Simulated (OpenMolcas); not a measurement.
# Ni⁴⁺ among point charges: CASSCF and CASPT2 levels and susceptibility

Aim: the splitting of the states of Ni⁴⁺ in the field of 6 point charges, its lowest levels with spin-orbit coupling and its magnetic susceptibility.

Program: OpenMolcas 26.06. Level of theory: state-averaged CASSCF and CASPT2, spin-orbit coupling by RASSI with atomic mean-field integrals. These are calculated values, not measurements, unless marked.

### Step 1. Starting point

- Species: Ni⁴⁺ (nickel, Z = 28, 24 electrons)
- Basis: ANO-RCC-VDZP [5s4p2d1f], 34 functions
- Scalar Hamiltonian: DKH2, point nucleus
- Inactive shells: 1s 2s 2p 3s 3p
- Active space: 6 electrons in 5 orbitals (3d)
- Some configurations of this space: 3d6
- Orbitals: optimised for each spin and parity, averaged over all roots

Outer shells as boxes (Hund's rule):

3d6
```
3d [↑↓][↑ ][↑ ][↑ ][↑ ]
```

The ion sits among 6 point charges of -2.2 e arranged as an octahedron (Oh), 1.94 Å from the ion.

The work runs as a chain of OpenMolcas steps in one folder; each step below is one input file. Labels, J, g values, rates, χT and fits are worked out afterwards by a script from the matrices that RASSI stores. The input lists half of the charges; inversion (Group=XYZ) makes the rest.

### Step 2. GATEWAY and SEWARD: basis and integrals

File a.inp:

```
&GATEWAY
Coord
1

Ni 0.0 0.0 0.0
Basis=ANO-RCC-VDZP
Group=XYZ
NoMove
AngMom=0.0 0.0 0.0
AMFI
XField
3 Angstrom 0
1.940000 0.000000 0.000000 -2.200000
0.000000 1.940000 0.000000 -2.200000
0.000000 0.000000 1.940000 -2.200000
&SEWARD
```

Started as:

```console
OMP_NUM_THREADS=1 MOLCAS_MEM=1689 MOLCAS_PROJECT=a pymolcas a.inp > a.log
```

The program printed:

```text
Basis set label: NI.ANO-RCC...5S4P2D1F.

      Electronic valence basis set:
      ------------------
      Associated Effective Charge  28.000000 au
      Associated Actual Charge     28.000000 au
      Nuclear Model: Point charge

      Shell  nPrim  nBasis  Cartesian Spherical Contaminant
         s      21       5        X
         p      15       4        X
         d      10       2                 X
         f       6       1                 X
                  Relativistic Douglas-Kroll-Hess integrals:
                    - DKH order of Hamiltonian: 2
                    - DKH order of Properties : 0
                  Atomic mean-field integrals
```

### Step 3. Reference wave functions, quintets of even parity, 5 roots

File a.inp:

```
&RASSCF
FileOrb=start.orb
Symmetry=1
Spin=5
nActEl=6 0 0
Inactive=3 6
Ras2=5 0
CIRoot=5 5 1
SDav=5
CIMx=300
Iter=120 100
PrWF=0.3
OrbListing=Nothing
MaxOrb=0
>>> COPY $Project.JobIph JOB001
```

Started as:

```console
OMP_NUM_THREADS=1 MOLCAS_MEM=1689 MOLCAS_PROJECT=a pymolcas a.inp > a.log
```

start.orb holds the contracted functions of the basis, ordered by shell, or the orbitals of the step before.

The program printed, cut to the lines that bear on the results:

```text
[...]
      Number of active orbitals                  5
[...]
      Spin quantum number                      2.0
[...]
      Active orbitals                            5   0
[...]
      Number of CSFs                             5
      Number of root(s) required                 5
[...]
      Convergence after  8 iterations
[...]
      Natural orbitals and occupation numbers for root  1
      sym 1:   2.000000   1.000000   1.000000   1.000000   1.000000
      Natural orbitals and occupation numbers for root  2
      sym 1:   1.000000   1.000000   1.000000   2.000000   1.000000
      Natural orbitals and occupation numbers for root  3
      sym 1:   1.000000   2.000000   1.000000   1.000000   1.000000
::    RASSCF root number  1 Total energy:  -1529.41098167
::    RASSCF root number  2 Total energy:  -1529.41098167
::    RASSCF root number  3 Total energy:  -1529.41098167
::    RASSCF root number  4 Total energy:  -1529.39743069
::    RASSCF root number  5 Total energy:  -1529.39743069
```

### Step 4. Reference wave functions, triplets of even parity, 45 roots

File a.inp:

```
&RASSCF
FileOrb=start.orb
Symmetry=1
Spin=3
nActEl=6 0 0
Inactive=3 6
Ras2=5 0
CIRoot=45 45 1
SDav=45
CIMx=300
Iter=120 100
PrWF=0.3
OrbListing=Nothing
MaxOrb=0
>>> COPY $Project.JobIph JOB002
```

Started as:

```console
OMP_NUM_THREADS=1 MOLCAS_MEM=1689 MOLCAS_PROJECT=a pymolcas a.inp > a.log
```

The program printed, cut to the lines that bear on the results:

```text
[...]
      Number of active orbitals                  5
[...]
      Spin quantum number                      1.0
[...]
      Active orbitals                            5   0
[...]
      Number of CSFs                            45
      Number of root(s) required                45
[...]
      Convergence after  7 iterations
[...]
      Natural orbitals and occupation numbers for root  1
      sym 1:   1.310160   1.581414   0.530685   1.676269   0.901472
      Natural orbitals and occupation numbers for root  2
      sym 1:   1.670302   1.659510   1.023269   1.231254   0.415665
      Natural orbitals and occupation numbers for root  3
      sym 1:   1.676288   1.314623   0.536987   1.577230   0.894872
::    RASSCF root number  1 Total energy:  -1529.28239887
::    RASSCF root number  2 Total energy:  -1529.28239887
::    RASSCF root number  3 Total energy:  -1529.28239887
[...]
::    RASSCF root number 27 Total energy:  -1529.23184194
::    RASSCF root number 28 Total energy:  -1529.23184194
::    RASSCF root number 29 Total energy:  -1529.23184194
::    RASSCF root number 30 Total energy:  -1529.23178508
```

### Step 5. Reference wave functions, singlets of even parity, 50 roots

File a.inp:

```
&RASSCF
FileOrb=start.orb
Symmetry=1
Spin=1
nActEl=6 0 0
Inactive=3 6
Ras2=5 0
CIRoot=50 50 1
SDav=50
CIMx=300
Iter=120 100
PrWF=0.3
OrbListing=Nothing
MaxOrb=0
>>> COPY $Project.JobIph JOB003
```

The program printed, cut to the lines that bear on the results:

```text
[...]
      Number of active orbitals                  5
[...]
      Spin quantum number                      0.0
[...]
      Active orbitals                            5   0
[...]
      Number of CSFs                            50
      Number of root(s) required                50
[...]
      Convergence after  7 iterations
[...]
      Natural orbitals and occupation numbers for root  1
      sym 1:   1.847735   1.847735   1.847735   0.228398   0.228398
      Natural orbitals and occupation numbers for root  2
      sym 1:   1.683304   0.804951   1.892749   0.408293   1.210702
      Natural orbitals and occupation numbers for root  3
      sym 1:   1.748303   1.138548   1.899820   0.876004   0.337324
::    RASSCF root number  1 Total energy:  -1529.22537021
::    RASSCF root number  2 Total energy:  -1529.21893923
::    RASSCF root number  3 Total energy:  -1529.21893923
[...]
::    RASSCF root number 27 Total energy:  -1529.13760256
::    RASSCF root number 28 Total energy:  -1529.13760256
::    RASSCF root number 29 Total energy:  -1529.10611086
::    RASSCF root number 30 Total energy:  -1529.10378262
```

### Step 6. State interaction with spin-orbit coupling

File a.inp:

```
&RASSI
NrOfJobIphs=3 5 45 50
1 2 3 4 5
1 2 3 4 5 6 7 8 9 10 11 12 13 14 15 16 17 18 19 20 21 22 23 24 25 26 27
28 29 30 31 32 33 34 35 36 37 38 39 40 41 42 43 44 45
1 2 3 4 5 6 7 8 9 10 11 12 13 14 15 16 17 18 19 20 21 22 23 24 25 26 27
28 29 30 31 32 33 34 35 36 37 38 39 40 41 42 43 44 45 46 47 48 49 50
IphNames
JOB001
JOB002
JOB003
EJob
SpinOrbit
DIPRint=1.0
SOCoupling=1000.0
Subsets=2
Property=9
'ANGMOM' 1 'ANGMOM' 2 'ANGMOM' 3 'MLTPL  1' 1 'MLTPL  1' 2 'MLTPL  1' 3
'AMFI' 1 'AMFI' 2 'AMFI' 3
SOProperty=3
'ANGMOM' 1 'ANGMOM' 2 'ANGMOM' 3
```

Started as:

```console
OMP_NUM_THREADS=1 MOLCAS_MEM=1689 MOLCAS_PROJECT=a pymolcas a.inp > a.log
```

The program printed:

```text
SPIN-FREE ENERGIES:
  (Shifted by EMIN (a.u.) =      -1529.4109816717)

 SF State       Relative EMIN(au)   Rel lowest level(eV)    D:o, cm**(-1)      L_eff

     1             0.0000000000        0.0000000000              0.0000         2.0
     2             0.0000000000        0.0000000000              0.0000         2.0
     3             0.0000000000        0.0000000000              0.0000         2.0
     4             0.0135509863        0.3687411224           2974.0977         2.0
     5             0.0135509863        0.3687411224           2974.0977         2.0
     6             0.1285828029        3.4989163133          28220.6633         4.7
     7             0.1285828029        3.4989163133          28220.6633         4.7
     8             0.1285828029        3.4989163133          28220.6633         4.7
     9             0.1327788155        3.6130956347          29141.5816         4.9
    10             0.1327788155        3.6130956347          29141.5816         4.9
    11             0.1327788155        3.6130956347          29141.5816         4.9
    12             0.1388946583        3.7795161956          30483.8539         4.6
    13             0.1388946583        3.7795161956          30483.8539         4.6
    14             0.1388946583        3.7795161956          30483.8539         4.6
    15             0.1416780856        3.8552571104          31094.7456         5.0
    16             0.1416780856        3.8552571104          31094.7456         5.0
    17             0.1508550117        4.1049739917          33108.8481         2.5
    18             0.1508550117        4.1049739917          33108.8481         2.5
    19             0.1508550117        4.1049739917          33108.8481         2.5
    20             0.1574960869        4.2856868532          34566.3956         3.3
    21             0.1574960869        4.2856868532          34566.3956         3.3
    22             0.1574960869        4.2856868532          34566.3956         3.3
    23             0.1611972698        4.3864011705          35378.7114         3.3
    24             0.1611972698        4.3864011705          35378.7114         3.3
    25             0.1611972698        4.3864011705          35378.7114         3.3
    26             0.1613602663        4.3908365310          35414.4850         3.0
    27             0.1672120309        4.5500711568          36698.7988         3.8
    28             0.1672120309        4.5500711568          36698.7988         3.8
    29             0.1672120309        4.5500711568          36698.7988         3.8
    30             0.1734426586        4.7196151756          38066.2636         4.0
    31             0.1734426586        4.7196151756          38066.2636         4.0
    32             0.1791397280        4.8746403315          39316.6258         3.8
    33             0.1791397280        4.8746403315          39316.6258         3.8
    34             0.1791397280        4.8746403315          39316.6258         3.8
    35             0.1791965884        4.8761875810          39329.1052         4.0
    51             0.1856114581        5.0507450781          40737.0063         5.4
    52             0.1920424396        5.2257410009          42148.4436         5.6
    53             0.1920424396        5.2257410009          42148.4436         5.6
    54             0.1920424396        5.2257410009          42148.4436         5.6
    55             0.1982959891        5.3959087499          43520.9391         6.0
Eigenvalues of complex Hamiltonian:
   -----------------------------------
  (Shifted by EMIN (a.u.) =      -1529.4109816717)

 SO State       Relative EMIN(au)   Rel lowest level(eV)    D:o, cm**(-1)     J-value

     1            -0.0035251362        0.0000000000              0.0000         2.9
     2            -0.0035251362        0.0000000000              0.0000         3.3
     3            -0.0035251362        0.0000000000              0.0000         3.0
     4            -0.0021351608        0.0378231580            305.0643         2.9
     5            -0.0021351608        0.0378231580            305.0643         2.9
     6            -0.0018358399        0.0459680947            370.7577         3.1
     7            -0.0018358399        0.0459680947            370.7577         2.1
     8            -0.0018358399        0.0459680947            370.7577         3.1
     9            -0.0002662070        0.0886799821            715.2523         2.7
    10             0.0008742771        0.1197141354            965.5596         2.1
    11             0.0008742771        0.1197141354            965.5596         2.5
    12             0.0008742771        0.1197141354            965.5596         2.1
    13             0.0014968492        0.1366551854           1102.1984         2.1
    14             0.0014968492        0.1366551854           1102.1984         1.8
    15             0.0014968492        0.1366551854           1102.1984         2.1
    16             0.0133288643        0.4586207192           3699.0256         2.4
    17             0.0136703205        0.4679122158           3773.9665         2.2
    18             0.0136703205        0.4679122158           3773.9665         2.2
    19             0.0136703205        0.4679122158           3773.9665         2.1
    20             0.0139795175        0.4763258926           3841.8274         1.8
    21             0.0139795175        0.4763258926           3841.8274         2.2
    22             0.0144060979        0.4879337370           3935.4510         1.4
    23             0.0144060979        0.4879337370           3935.4510         1.9
    24             0.0144060979        0.4879337370           3935.4510         1.9
    25             0.0147989962        0.4986250436           4021.6822         1.4
    26             0.1264248710        3.5361198403          28520.7299         3.3
    27             0.1264248710        3.5361198403          28520.7299         5.2
    28             0.1267253789        3.5442970758          28586.6838         2.9
    29             0.1267253789        3.5442970758          28586.6838         4.9
    30             0.1267253789        3.5442970758          28586.6838         4.9
    31             0.1288897925        3.6031937700          29061.7177         3.3
    32             0.1291146024        3.6093111582          29111.0577         4.0
    33             0.1291146024        3.6093111582          29111.0577         3.7
    34             0.1291146024        3.6093111582          29111.0577         3.7
    35             0.1306996704        3.6524430574          29458.9400         4.7
    36             0.1315938888        3.6767759792          29655.1982         4.3
    37             0.1315938888        3.6767759792          29655.1982         4.4
    38             0.1315938888        3.6767759792          29655.1982         4.2
    39             0.1326711453        3.7060896204          29891.6287         3.7
    40             0.1326711453        3.7060896204          29891.6287         3.1
    41             0.1326711453        3.7060896204          29891.6287         3.8
Weights of the five most important spin-orbit-free states for each spin-orbit state.

 SO State  Total energy (au)           Spin-free states, spin, and weights
 -------------------------------------------------------------------------------------------------------
    1        -0.003525       1 2.0  0.3390    3 2.0  0.3325    2 2.0  0.3123    5 2.0  0.0105    4 2.0  0.0036
    2        -0.003525       2 2.0  0.3718    3 2.0  0.3133    1 2.0  0.2987    4 2.0  0.0125    5 2.0  0.0016
    3        -0.003525       1 2.0  0.3461    3 2.0  0.3380    2 2.0  0.2997    5 2.0  0.0091    4 2.0  0.0050
    4        -0.002135       3 2.0  0.3646    1 2.0  0.3044    2 2.0  0.2797    5 2.0  0.0245    4 2.0  0.0245
    5        -0.002135       2 2.0  0.3528    1 2.0  0.3280    3 2.0  0.2679    4 2.0  0.0245    5 2.0  0.0245
    6        -0.001836       3 2.0  0.6894    1 2.0  0.2072    2 2.0  0.0575    4 2.0  0.0322    5 2.0  0.0116
    7        -0.001836       2 2.0  0.7225    1 2.0  0.1438    3 2.0  0.0878    5 2.0  0.0415    4 2.0  0.0023
    8        -0.001836       1 2.0  0.6031    3 2.0  0.1770    2 2.0  0.1741    4 2.0  0.0312    5 2.0  0.0126
    9        -0.000266       3 2.0  0.2944    2 2.0  0.2944    1 2.0  0.2944    4 2.0  0.0570    5 2.0  0.0570
   10         0.000874       3 2.0  0.4812    2 2.0  0.4160    1 2.0  0.0596    4 2.0  0.0305    5 2.0  0.0108
   11         0.000874       1 2.0  0.4254    3 2.0  0.4200    2 2.0  0.1114    5 2.0  0.0402    4 2.0  0.0011
   12         0.000874       1 2.0  0.4718    2 2.0  0.4295    3 2.0  0.0556    4 2.0  0.0303    5 2.0  0.0109
```

Time for these steps: 24 s (1 thread, shared host).

Spin-free states, with their symmetry labels:

```csv
state,degeneracy,E (cm-1),free-ion L (%)
5T2,3,0,D (100)
5E,2,2974,D (100)
3T1,3,28221,H (87)
3T2,3,29142,H (95)
3T1,3,30484,H (77)
3E,2,31095,H (97)
3T1,3,33109,P (71)
3T2,3,34566,F (78)
3T1,3,35379,F (61)
3A2,1,35414,F (100)
3T2,3,36699,G (82)
3E,2,38066,G (97)
3T1,3,39317,G (83)
3A1,1,39329,G (100)
1A1,1,40737,I (65)
1T1,3,42148,I (80)
1T2,3,43521,I (98)
1E,2,45331,I (57)
1A2,1,45653,I (100)
1T2,3,45929,I (93)
1A1,1,46137,G (60)
1T1,3,46848,G (80)
1E,2,47725,G (57)
3T2,3,47957,D (99)
```

With spin-orbit coupling:

```
E (cm-1)  Degeneracy  Label  2S+1
     0.0           3     T2     5
   305.1           2      E     5
   370.8           3     T1     5
   715.3           1     A1     5
   965.6           3     T1     5
    1102           3     T2     5
    3699           1     A2     5
    3774           3     T2     5
    3842           2      E     5
    3935           3     T1     5
    4022           1     A1     5
   28521           2      E     3
   28587           3     T2     3
   29062           1     A1     3
   29111           3     T1     3
   29459           1     A2     3
   29655           3     T2     3
   29892           3     T1     3
   30045           2      E     3
   30928           3     T1     3
   30979           1     A1     3
   31024           3     T2     3
   31049           2      E     3
   31670           3     T1     3
```

The table of states holds 24 of 43 computed; the rest, higher up, is left out.

Powder χT (cm³ K/mol): 3.42 at 2 K, 3.44 at 5 K, 3.48 at 10 K, 3.56 at 20 K, 3.78 at 50 K, 4.14 at 100 K, 4.39 at 150 K, 4.54 at 200 K, 4.63 at 250 K, 4.68 at 300 K.

Orbitals of the lowest block (energies include the constant potential of the surroundings):

```csv
shell,space,energy (hartree),mean occupation,⟨r²⟩ (bohr²)
1s,inactive,-307.4427,2.000,0.00389
2s,inactive,-37.3500,2.000,0.0700
2p,inactive,-31.8086,6.000,0.0566
3s,inactive,-3.6705,2.000,0.627
3p,inactive,-1.9467,6.000,0.681
3d,RAS2,,6.000,0.891
```

(Continued in part 2 of 2.)

Timing: of two timed runs behind this, the shorter needed 5 s of wall time and the longer 24 s, on one thread (processor not recorded).
